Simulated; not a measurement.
# TiO2: interstitial F, part 2 of 3

What does interstitial F do to the electrons of TiO2 (P4_2/mnm host)? The defect is relaxed in a supercell and its densities are compared with the perfect crystal's.

DFT PBE, scalar-relativistic, plane waves, PAW. The steps go on from the part before.

### 4 The neutral defect

Input file input.yaml:

```yaml
crystal:
  lattice:
    - [-4.5922, -4.5922, 2.9574]
    - [-4.5922, 4.5922, 2.9574]
    - [-9.1844, 0.0, -5.9148]
  atoms:
    - { symbol: Ti, position: [-0.0091576283, -0.0064717509, 0.0077492459] }
    - { symbol: Ti, position: [0.2550648438, 0.2127752192, 0.7324707621] }
    - { symbol: Ti, position: [0.4954668091, 0.5050931344, -0.0023459124] }
    - { symbol: Ti, position: [0.4866209098, 0.5280698967, 0.5145806922] }
    - { symbol: Ti, position: [0.7553994714, 0.7384565931, 0.24807209] }
    - { symbol: Ti, position: [0.748242434, 0.7463956013, 0.7451825419] }
    - { symbol: Ti, position: [-0.0228629886, 0.0097939829, 0.4935193845] }
    - { symbol: Ti, position: [0.2435926392, 0.2448935397, 0.2453726875] }
    - { symbol: Ti, position: [0.0112691677, 0.4810679177, -0.0109485022] }
    - { symbol: Ti, position: [0.2442427755, 0.7570089465, 0.7465909717] }
    - { symbol: Ti, position: [0.4831338157, 0.0066431772, 0.5016982458] }
    - { symbol: Ti, position: [0.4928210872, 0.0001918889, -0.0022179948] }
    - { symbol: Ti, position: [0.7500128101, 0.2475556079, 0.7517506918] }
    - { symbol: Ti, position: [0.738696311, 0.2626422431, 0.2454951392] }
    - { symbol: Ti, position: [-0.0010537206, 0.4998961273, 0.4964089801] }
    - { symbol: Ti, position: [0.2616254782, 0.7419958596, 0.2515548961] }
    - { symbol: O, position: [0.7759955409, 0.075069824, 0.9234303647] }
    - { symbol: O, position: [0.0208411562, 0.3325495095, 0.6773145455] }
    - { symbol: O, position: [0.2755811336, 0.5735039379, 0.9220379315] }
    - { symbol: O, position: [0.2805102878, 0.5605562912, 0.4221381452] }
    - { symbol: O, position: [0.5282474538, 0.8219853092, 0.17449953] }
    - { symbol: O, position: [0.5299884797, 0.8142777721, 0.6714138255], spin: 0.2 }
    - { symbol: O, position: [0.7689949008, 0.078083097, 0.4249953612] }
    - { symbol: O, position: [0.0231540207, 0.3228223629, 0.1721847838] }
    - { symbol: O, position: [0.1906932467, 0.9504251812, 0.8511957108] }
    - { symbol: O, position: [0.4659504562, 0.2425568941, 0.5665346002] }
    - { symbol: O, position: [0.6756868213, 0.4754546459, 0.8271761898] }
    - { symbol: O, position: [0.6780786773, 0.4756379394, 0.3255584541] }
    - { symbol: O, position: [0.9297943864, 0.7257657797, 0.0750460265] }
    - { symbol: O, position: [0.9269609376, 0.7303812158, 0.573714653] }
    - { symbol: O, position: [0.1748435372, 0.9756040648, 0.328566676] }
    - { symbol: O, position: [0.4273060733, 0.2258742374, 0.0757374398] }
    - { symbol: O, position: [0.9846744317, 0.6733295369, 0.8216945949] }
    - { symbol: O, position: [0.2220010422, 1.0325690359, 0.6258772711], spin: 0.2 }
    - { symbol: O, position: [0.4751451586, 0.1707664661, 0.3284638182] }
    - { symbol: O, position: [0.4835720472, 0.1634804725, 0.8255690446] }
    - { symbol: O, position: [0.7327845012, 0.4304184059, 0.5774574375] }
    - { symbol: O, position: [0.7307192117, 0.4231724291, 0.0736884366] }
    - { symbol: O, position: [0.9892401833, 0.6685760295, 0.3242793916] }
    - { symbol: O, position: [0.2313468922, 0.9239544267, 0.0831446854] }
    - { symbol: O, position: [0.0801267858, 0.2673061796, 0.9208254381] }
    - { symbol: O, position: [0.3315815336, 0.489918264, 0.6918519523], spin: 0.2 }
    - { symbol: O, position: [0.5804187598, 0.7691604647, 0.9236146299] }
    - { symbol: O, position: [0.6097762116, 0.7770392032, 0.4187801274], spin: 0.2 }
    - { symbol: O, position: [0.8283732687, 0.0208567655, 0.1775775544] }
    - { symbol: O, position: [0.8276159255, 0.0205824049, 0.6734862477] }
    - { symbol: O, position: [0.0744211367, 0.2707887151, 0.4225040378] }
    - { symbol: O, position: [0.3292210083, 0.5184339528, 0.1728095473] }
    - { symbol: F, position: [0.284126834, 0.7909225465, 0.5421678535], spin: 0.2 }
magnetization:
  spin_polarized: true
basis:
  ecutwfc: 420
  fft_grid_basis: typed
kpoints:
  mp_grid: { grid: [2, 2, 1] }
hamiltonian:
  xc: pbe
  pseudopotentials: { kind: paw }
scf:
  occupations: { method: gaussian, width: 0.05 }
output:
  forces: true
  stress: false
  eigenvalues: true
  bader: true
  write_density: true
  volumetric_format: npy
  populations: true
```

Run with:

```sh
$ dft run input.yaml --threads 4 --pin off --max-ram 10240MiB --backend cpu --events-out ev --progress --plain --runs-dir out
```

Standard output:

```text
Warning: RAYON_NUM_THREADS=4 ignored (pool sized by the plan → 4); use --threads N
[... 10 set-up lines as earlier in the session ...]
Crystal: 49 atoms, lattice volume = 498.932 Å³
Basis set: ecut = 420 eV, 9765 PW (Γ), exchange–correlation on 96×96×150 points (8 copies of the dense FFT grid, shifted against one another)
Bands: 245, of which v1, the nominal top of the filled ones, is band 196 counted from 1 (195 counted from 0)
[... 2 set-up lines as earlier in the session ...]
Magnetic group: BNS 1.1 (UNI 1), of the structure as read, at distance tolerance 7.9e-5 Å
k-points: 4
[... 7 set-up lines as earlier in the session ...]
Initial density: superposition of atomic densities (chi_scale 0.1, normalization cell, long waves kept (reshape's long-wave potential 0.43 eV rms))
Starting moments: Σ|m| = 1 μB on 5 of 49 sites
[... 2 set-up lines as earlier in the session ...]
SCF iter   1: F=—  HF=-59019.133652 eV  |F-HF|=—  |Δ(HF+E_count)|=         —  Δρ=6.24e-2 (↑6.24e-2 ↓5.93e-2)  dr2=1.05e2  dr2_m=1.06e-1  M=0.027 μB ∫|m|=0.405 μB  β_m=0.30  ethr=3.10e-3  ⟨swp⟩=4.2  Hψ=7015  notcnv=0  defer=33
Mixer restart at iter 1: flushing history
preconditioner: auto → Resta (q_TF=auto, 2.620 Å⁻¹)  ε∞=8.8  [insulator: Δε(μ)=0.114 eV  Ē_g=9.672 eV  σ=0.050 eV  W_gap=0.89  n_scr=140 (ndim 8)  ℏωp=27.0 eV  f_vac=0.000  D(μ)=1.56/eV (n_scr^D=2)  ε∞_Penn≈8.8]
spin=Collinear: Resta preconditioning applied to the charge; magnetization (m = ρ↑ − ρ↓) channel mixes plain (no charge-response kernel on spin).
SCF iter   2: F=—  HF=-59016.270862 eV  |F-HF|=—  |Δ(HF+E_count)|=    2.86e0  Δρ=2.40e-2 (↑2.40e-2 ↓2.37e-2)  dr2=2.10e1  dr2_m=9.08e-2  M=-0.000 μB ∫|m|=0.177 μB  β_m=0.36  ethr=3.10e-3  ⟨swp⟩=3.5  Hψ=3990  notcnv=0  defer=332
SCF iter   3: F=—  HF=-59017.836280 eV  |F-HF|=—  |Δ(HF+E_count)|=    1.57e0  Δρ=1.60e-2 (↑1.51e-2 ↓1.60e-2)  dr2=5.59e0  dr2_m=2.11e-2  M=0.100 μB ∫|m|=0.244 μB  β_m=0.51  ethr=3.10e-3  ⟨swp⟩=2.2  Hψ=2312  notcnv=0  defer=340
SCF iter   4: F=—  HF=-59021.277128 eV  |F-HF|=—  |Δ(HF+E_count)|=    3.44e0  Δρ=9.72e-3 (↑8.46e-3 ↓9.72e-3)  dr2=1.48e0  dr2_m=7.01e-3  M=0.025 μB ∫|m|=0.098 μB  β_m=0.59  ethr=1.43e-3  ⟨swp⟩=2.8  Hψ=3396  notcnv=0  defer=322
SCF iter   5: F=—  HF=-59022.092805 eV  |F-HF|=—  |Δ(HF+E_count)|=   8.16e-1  Δρ=4.88e-3 (↑4.69e-3 ↓4.88e-3)  dr2=4.24e-1  dr2_m=1.73e-3  M=0.015 μB ∫|m|=0.060 μB  β_m=0.59  ethr=3.78e-4  ⟨swp⟩=2.2  Hψ=3088  notcnv=0  defer=322
SCF iter   6: F=—  HF=-59022.126964 eV  |F-HF|=—  |Δ(HF+E_count)|=   3.42e-2  Δρ=2.57e-3 (↑2.56e-3 ↓2.57e-3)  dr2=1.45e-1  dr2_m=3.54e-4  M=0.010 μB ∫|m|=0.036 μB  β_m=0.63  ethr=1.08e-4  ⟨swp⟩=2.6  Hψ=3389  notcnv=0  defer=320
SCF iter   7: F=—  HF=-59022.148066 eV  |F-HF|=—  |Δ(HF+E_count)|=   2.11e-2  Δρ=1.37e-3 (↑1.37e-3 ↓1.33e-3)  dr2=4.17e-2  dr2_m=6.78e-5  M=0.006 μB ∫|m|=0.021 μB  β_m=0.63  ethr=3.71e-5  ⟨swp⟩=2.0  Hψ=2920  notcnv=0  defer=320
SCF iter   8: F=—  HF=-59022.152677 eV  |F-HF|=—  |Δ(HF+E_count)|=   4.61e-3  Δρ=5.89e-4 (↑5.89e-4 ↓5.78e-4)  dr2=6.39e-3  dr2_m=1.19e-5  M=0.003 μB ∫|m|=0.011 μB  β_m=0.66  ethr=1.07e-5  ⟨swp⟩=2.0  Hψ=2802  notcnv=0  defer=320
SCF iter   9: F=—  HF=-59022.154258 eV  |F-HF|=—  |Δ(HF+E_count)|=   1.58e-3  Δρ=3.26e-4 (↑3.26e-4 ↓3.14e-4)  dr2=2.15e-3  dr2_m=2.68e-6  M=0.002 μB ∫|m|=0.006 μB  β_m=0.68  ethr=1.63e-6  ⟨swp⟩=2.0  Hψ=2991  notcnv=0  defer=320
SCF iter  10: F=—  HF=-59022.154951 eV  |F-HF|=—  |Δ(HF+E_count)|=   6.93e-4  Δρ=1.39e-4 (↑1.33e-4 ↓1.39e-4)  dr2=3.68e-4  dr2_m=4.47e-7  M=0.001 μB ∫|m|=0.002 μB  β_m=0.65  ethr=5.51e-7  ⟨swp⟩=2.0  Hψ=2880  notcnv=0  defer=320
SCF iter  11: F=—  HF=-59022.155042 eV  |F-HF|=—  |Δ(HF+E_count)|=   9.09e-5  Δρ=6.61e-5 (↑6.46e-5 ↓6.61e-5)  dr2=7.66e-5  dr2_m=1.63e-7  M=0.000 μB ∫|m|=0.001 μB  β_m=0.69  ethr=9.40e-8  ⟨swp⟩=2.0  Hψ=3012  notcnv=0  defer=320
SCF iter  12: F=—  HF=-59022.155042 eV  |F-HF|=—  |Δ(HF+E_count)|=   1.80e-7  Δρ=3.57e-5 (↑3.48e-5 ↓3.57e-5)  dr2=2.17e-5  dr2_m=5.24e-8  M=0.000 μB ∫|m|=0.001 μB  β_m=0.74  ethr=1.96e-8  ⟨swp⟩=2.0  Hψ=3012  notcnv=0  defer=320
SCF iter  13: F=—  HF=-59022.155050 eV  |F-HF|=—  |Δ(HF+E_count)|=   7.41e-6  Δρ=2.46e-5 (↑2.43e-5 ↓2.46e-5)  dr2=1.25e-5  dr2_m=1.19e-8  M=0.000 μB ∫|m|=0.000 μB  β_m=0.63  ethr=5.56e-9  ⟨swp⟩=2.0  Hψ=3002  notcnv=0  defer=320
SCF iter  14: F=—  HF=-59022.155050 eV  |F-HF|=—  |Δ(HF+E_count)|=   4.44e-7  Δρ=8.54e-6 (↑8.22e-6 ↓8.54e-6)  dr2=1.54e-6  dr2_m=3.44e-9  M=0.000 μB ∫|m|=0.000 μB  β_m=0.61  ethr=3.20e-9  ⟨swp⟩=2.0  Hψ=2748  notcnv=0  defer=320
SCF iter  15: F=—  HF=-59022.155050 eV  |F-HF|=—  |Δ(HF+E_count)|=   2.16e-7  Δρ=4.33e-6 (↑4.33e-6 ↓4.01e-6)  dr2=3.08e-7  dr2_m=7.31e-10  M=0.000 μB ∫|m|=0.000 μB  β_m=0.65  ethr=3.94e-10  ⟨swp⟩=2.0  Hψ=2746  notcnv=0  defer=320
SCF iter  16: F=—  HF=-59022.155051 eV  |F-HF|=—  |Δ(HF+E_count)|=   1.78e-7  Δρ=2.65e-6 (↑2.46e-6 ↓2.65e-6)  dr2=1.30e-7  dr2_m=2.05e-10  M=0.000 μB ∫|m|=0.000 μB  β_m=0.64  ethr=7.87e-11  ⟨swp⟩=2.0  Hψ=3002  notcnv=0  defer=320
SCF iter  17: F=-59022.155051 eV  HF=-59022.155051 eV  |F-HF|=1.67e-8  |Δ(HF+E_count)|=   4.52e-8  Δρ=1.26e-6 (↑1.26e-6 ↓1.16e-6)  dr2=3.15e-8  dr2_m=3.57e-11  M=0.000 μB ∫|m|=0.000 μB  ethr=2.56e-11  ⟨swp⟩=10.0  Hψ=8479  notcnv=0
SCF 1 converged in 17 iterations: F = -59022.155051 eV  dr2 = 3.15e-8
WARN: the starting moments were not kept: the SCF closed with an absolute magnetisation of 2.2e-5 μB, where they sum to 1 μB in size (5 sites). That is at most 0.1 of that sum. Measured as dr2_m measures the in/out step, that magnetisation stands 4.8e-11 eV from none, at or under the dr2_threshold of 1.0e-7 eV: it is no larger than a step whose dr2_m would equal this threshold. The system may hold no moment; this SCF shows only that its start led to no more than that. To try another start: raise the starting moments (crystal.atoms[].spin, magnetization.per_species, magnetization.initial_magnetization, or on a non-collinear deck that types none of these the spinor_matrix: blocks that start its atoms; where the total moment is fixed, keep their sum and leave initial_magnetization as it is; typed ones take the place of any that the run laid by itself, positive ones on a crystal's lanthanoids without a Hubbard term where scf.initial_density.shell_occupations: [] is typed) or, if the notice of its spin-set hold's release reads "site moments contracting" or "site moments show no strong build", lengthen the hold (scf.mixing.spin_hold: { on: { confirm: 4 } }). Each may lead to a state that holds a moment. A second SCF, from the converged charge density, with the starting moments and any scf.initial_density.shell_occupations laid on it anew, would have followed, and was not run: the deck does not ask for one (magnetization.retry_lost_moments is false, the default). To let it run, set magnetization.retry_lost_moments: true and run the deck again, where that key's refused combinations let it; where memory then withholds it, that run's warning says so.
SCF converged after 17 iterations
Magnetization: 0.0000 μB (195.5000 up, 195.5000 down)
Absolute magnetization: 0.0000 μB (∫|ρ↑−ρ↓|, with the PAW one-centre terms)
Spin contamination: 0.0000 ħ² per cell (⟨S²⟩ above its minimum at these occupations)
Per-site moments (μB) at R_I (Å): [(2.217351453143226e-8, 0.7799160345906252), (-6.26336298363611e-7, 0.794333767742225), (-4.3194621272078e-8, 0.7918611192494527), (-5.106442243384332e-7, 0.7674177517908729), (1.1551176388913255e-7, 0.7818695866157582), (-8.294187243550883e-8, 0.7824719376739641), (-2.1115233757810354e-8, 0.7411746062334711), (3.472475425721537e-8, 0.7867186256711923), (-1.3681328015738528e-8, 0.7554950098350608), (-2.1293963984234143e-7, 0.7791708202146196), (-4.014337935130015e-7, 0.7824507005747706), (-1.0483146810035899e-7, 0.7788850394474687), (-2.880205141457907e-7, 0.7977112118512563), (4.263992628812031e-8, 0.7741118263773377), (-1.607816437638782e-7, 0.7837456213549174), (5.713422824230335e-8, 0.7944106093499096), (-1.6178654160126106e-7, 0.7984482922777091), (5.009794328329568e-7, 0.794333767742225), (3.603988901064537e-7, 0.7918611192494527), (1.2029629564930427e-7, 0.7975508462781399), (-3.6042859150863283e-7, 0.7944106093499096), (1.2844397895734256e-7, 0.7824719376739641), (-9.829722695305341e-8, 0.7411746062334711), (-3.30545242286441e-7, 0.7867186256711923), (5.926383316379735e-7, 0.7925142112481265), (3.087881864666934e-6, 0.7971087074983468), (1.7376751372100472e-7, 0.8000805612214011), (-1.3879476469454453e-7, 0.7818695866157582), (-1.5182616370497402e-7, 0.7799160345906252), (2.1395936277908048e-7, 0.7956939738118263), (-9.121225569763119e-8, 0.7929105488568758), (1.7329432799909814e-7, 0.7967567344925119), (2.0407676042146383e-7, 0.7791708202146196), (1.762690010379293e-6, 0.8026863257505), (5.062363531153915e-7, 0.7824507005747706), (8.324767133369301e-7, 0.7788850394474687), (1.238291192636224e-6, 0.7845865515596122), (-1.4041477040833665e-7, 0.7741118263773377), (-3.4827701924816274e-7, 0.7837456213549174), (2.001470381822022e-7, 0.7796794280219286), (4.298766911222327e-8, 0.7554950098350608), (1.5157950106965549e-6, 0.7674177517908729), (-4.069820271183687e-8, 0.7923106144994473), (-5.09934152627828e-8, 0.7862389057677648), (-2.887803586815241e-7, 0.7841193249572351), (2.9829754119782983e-7, 0.7986648800296245), (-1.503826674842945e-7, 0.7978021708799931), (1.4215741041714938e-8, 0.7952471039447345), (5.486264186683419e-7, 0.8658040734932664)]
Free energy (F): -59022.155051 eV
Harris-Foulkes:  -59022.155051 eV  (|F-HF|=1.67e-8)
Internal energy: -59022.150844 eV  (E = F + TS)
E sigma→0 (E₀):  -59022.152947 eV
Entropy (-TS):   -0.004206 eV (-0.086 meV/atom)
Fermi energy:    9.059292 eV
--- Per-component energies (eV) ---
  E_band       = -3050.385378
  E_kinetic    = 10192.610787
  E_local      = -24871.767143  (includes V_loc(G=0)·N_el)
  E_nonlocal   = 1650.078421
  E_hartree    = 9475.302680
  E_xc         = -4023.783363
  E_vxc        = -5097.729642  (∫ρ·V_xc dr)
  E_paw        = -21977.954010  (= ΣΔE_a)
  E_vpaw       = -3874.269037  (= ΣTr[D̂ρ^β])
  E_aug_tail   = 0.082580  (compensation charges beyond the density's cutoff)
  E_ewald      = -29466.720798
  E_smearing   = -0.004206  (= −TS)
  E_closure    = -0.000000  (closes the sum)
  Σ components = -59022.155051   (vs F -59022.155051, Δ=0.00e0)
--- Forces (eV/Å), atoms counted from 1 ---
  atom   1  Ti    -0.00556030     0.00714950    -0.01278382
  atom   2  Ti    -0.00507393    -0.01167083     0.00847027
  atom   3  Ti     0.00365944    -0.00944132    -0.00193209
  atom   4  Ti     0.00690711     0.00602488     0.00480590
  atom   5  Ti    -0.01640090     0.00356687    -0.00350486
  atom   6  Ti    -0.00401908    -0.00168737    -0.00588313
  atom   7  Ti    -0.00161577    -0.00492605     0.00525886
  atom   8  Ti     0.01719020     0.00922109     0.00658011
  atom   9  Ti    -0.00872949     0.00182688    -0.00891405
  atom  10  Ti    -0.00561490    -0.00472812     0.01100102
  atom  11  Ti    -0.01512812    -0.00891217    -0.00869496
  atom  12  Ti    -0.00061554     0.00238864     0.01867261
  atom  13  Ti     0.00013102    -0.00062656    -0.01827423
  atom  14  Ti    -0.01671320     0.00186488     0.00866974
  atom  15  Ti     0.02055552     0.01004426     0.02153647
  atom  16  Ti     0.00564877    -0.00228544    -0.01589545
  atom  17  O     -0.00729691    -0.00872977     0.00268342
  atom  18  O      0.00596605     0.00888206     0.00790470
  atom  19  O      0.00190264     0.00705945    -0.00053747
  atom  20  O     -0.01802673    -0.00948334    -0.00183834
  atom  21  O     -0.00669854    -0.00206538    -0.00363628
  atom  22  O      0.02021180     0.02472578    -0.00168194
  atom  23  O     -0.00651745    -0.00781050     0.00455637
  atom  24  O     -0.00931923    -0.00796739    -0.00239868
  atom  25  O      0.00577454    -0.00569032     0.00056637
  atom  26  O      0.01665165    -0.00873567    -0.00677061
  atom  27  O      0.00506609    -0.00307181     0.00344918
  atom  28  O      0.00635287    -0.00931783    -0.00162030
  atom  29  O     -0.00514928     0.00399239    -0.00696373
  atom  30  O      0.00631207    -0.00123684     0.00604705
  atom  31  O     -0.00168222     0.01467969     0.00015739
  atom  32  O     -0.00942560     0.00715252    -0.01023276
  atom  33  O      0.00230463     0.00653121     0.00529920
  atom  34  O     -0.01332386    -0.01182478     0.00134159
  atom  35  O      0.00137882    -0.00070355    -0.00487223
  atom  36  O     -0.00401830     0.00089826     0.00846793
  atom  37  O      0.01297591     0.00980615     0.00573972
  atom  38  O     -0.00569159    -0.00804896    -0.00371919
  atom  39  O     -0.00963917    -0.00964109    -0.01930156
  atom  40  O      0.00948719     0.01222814    -0.00722061
  atom  41  O      0.00889093    -0.00746699    -0.00224361
  atom  42  O     -0.00272264     0.00678713     0.01771479
  atom  43  O      0.00252393    -0.00201537    -0.00128608
  atom  44  O      0.01566376    -0.00853958    -0.00222835
  atom  45  O      0.00147033     0.00293967     0.00550238
  atom  46  O      0.00678634     0.00372008     0.01133021
  atom  47  O     -0.00416473     0.00549125    -0.00252477
  atom  48  O     -0.00134418     0.00124605    -0.01062905
  atom  49  F      0.00060694    -0.00164947    -0.00018055
  max |Σ_I F_I| component: 7.31e-5 eV/Å
--- Band table (eV; the first three rows and the last of 8) ---
[... 4 lines left out ...]
--- Löwdin populations: 49 sites ---
  site symbol       q [e]    m [muB]
     0     Ti     10.6606     0.0000
     1     Ti     10.6573    -0.0000
     2     Ti     10.6400    -0.0000
     3     Ti     10.6596    -0.0000
     4     Ti     10.6585     0.0000
     5     Ti     10.6365    -0.0000
     6     Ti     10.6591    -0.0000
     7     Ti     10.6367     0.0000
     8     Ti     10.6345    -0.0000
     9     Ti     10.6486    -0.0000
    10     Ti     10.6473    -0.0000
    11     Ti     10.6367    -0.0000
    12     Ti     10.6311    -0.0000
    13     Ti     10.6297     0.0000
    14     Ti     10.6401    -0.0000
    15     Ti     10.6440     0.0000
    16      O      6.6450    -0.0000
    17      O      6.6263     0.0000
    18      O      6.6034     0.0000
    19      O      6.6390     0.0000
    20      O      6.6486    -0.0000
    21      O      6.6496     0.0000
    22      O      6.5641    -0.0000
    23      O      6.6364    -0.0000
    24      O      6.5949     0.0000
    25      O      6.5706     0.0000
    26      O      6.6311     0.0000
    27      O      6.6289    -0.0000
    28      O      6.6416    -0.0000
    29      O      6.6385     0.0000
    30      O      6.6481    -0.0000
    31      O      6.6438     0.0000
    32      O      6.6281     0.0000
    33      O      6.5757     0.0000
    34      O      6.6259     0.0000
    35      O      6.6140     0.0000
    36      O      6.6212     0.0000
    37      O      6.6316    -0.0000
    38      O      6.6238    -0.0000
    39      O      6.6236     0.0000
    40      O      6.6226     0.0000
    41      O      6.5893     0.0000
    42      O      6.6378    -0.0000
    43      O      6.6188    -0.0000
    44      O      6.6473    -0.0000
    45      O      6.6426     0.0000
    46      O      6.6399    -0.0000
    47      O      6.6404     0.0000
    48      F      7.4149     0.0000
  spilling = 0.003255 (of n_electrons = 391.000000)
--- Bader charges: 49 sites ---
  site symbol  charge [e]  shift [e]    m [muB]
     0     Ti      2.2699     0.0044     0.0000
     1     Ti      2.2520     0.0032     0.0000
     2     Ti      2.2804     0.0041     0.0000
     3     Ti      2.2576     0.0038     0.0000
     4     Ti      2.2726     0.0044     0.0000
     5     Ti      2.2807     0.0041     0.0000
     6     Ti      2.2426     0.0057     0.0000
     7     Ti      2.2790     0.0040     0.0000
     8     Ti      2.2702     0.0046     0.0000
     9     Ti      2.2569     0.0031     0.0000
    10     Ti      2.2594     0.0032     0.0000
    11     Ti      2.2766     0.0042     0.0000
    12     Ti      2.2827     0.0039     0.0000
    13     Ti      2.2808     0.0041     0.0000
    14     Ti      2.2760     0.0041     0.0000
    15     Ti      2.2771     0.0041     0.0000
    16      O     -1.1364     0.0018     0.0000
    17      O     -1.1164     0.0019     0.0000
    18      O     -1.0972     0.0020     0.0000
    19      O     -1.1249     0.0019     0.0000
    20      O     -1.1411     0.0019     0.0000
    21      O     -1.1409     0.0019     0.0000
    22      O     -1.0673     0.0032     0.0000
    23      O     -1.1323     0.0019     0.0000
    24      O     -1.0859     0.0023     0.0000
    25      O     -1.0517     0.0021     0.0000
    26      O     -1.1267     0.0020     0.0000
    27      O     -1.1108     0.0021     0.0000
    28      O     -1.1213     0.0021     0.0000
    29      O     -1.1269     0.0019     0.0000
    30      O     -1.1370     0.0019     0.0000
    31      O     -1.1381     0.0019     0.0000
    32      O     -1.1245     0.0022     0.0000
    33      O     -1.0218     0.0015     0.0000
    34      O     -1.1198     0.0022     0.0000
    35      O     -1.0989     0.0021     0.0000
    36      O     -1.1115     0.0020     0.0000
    37      O     -1.1308     0.0022     0.0000
    38      O     -1.1204     0.0021     0.0000
    39      O     -1.1184     0.0022     0.0000
    40      O     -1.1055     0.0025     0.0000
    41      O     -1.0564     0.0021     0.0000
    42      O     -1.1294     0.0019     0.0000
    43      O     -1.0958     0.0019     0.0000
    44      O     -1.1265     0.0017     0.0000
    45      O     -1.1336     0.0019     0.0000
    46      O     -1.1341     0.0020     0.0000
    47      O     -1.1362     0.0020     0.0000
    48      F     -0.6958     0.0002     0.0000
  estimated error of the sums over rays = 6.1e-4 e
```

Run time: 4.6 min. Hardware: 4 threads of AMD EPYC 7R43 (Zen 3), shared host; peak memory 2.7 GiB.

Density of the defect cell less that of the perfect one in a lattice plane of the grid's cell (edges 7.14 and 10.92 Å, at 0.777 of the third edge), which holds Ti and O and F.

Ten even steps from '0' (-1.97 e/Å³) to '9' (8.89 e/Å³):
```
1111111111111111
1111111111211111
1111111111111111
1111111111110111
1122111111111111
1112211122222211
1111111122211111
1112321111111111
1112993111111112
1112352111111111
1111121100321111
1111111110332111
1111111111121111
1111111111111111
1110122111101111
1111121112111111
1111111112211111
1111111111111111
2111111111111111
1111111111111111
```
Columns run along the first of these edges and rows up along the second, over one cell in 16 and 20 even steps from the bottom left corner. Atoms in the plane (fractional): Ti at (0.24, 0.75), O at (0.58, 0.92), O at (0.61, 0.42), F at (0.28, 0.54).

(Continued in part 3 of 3.)
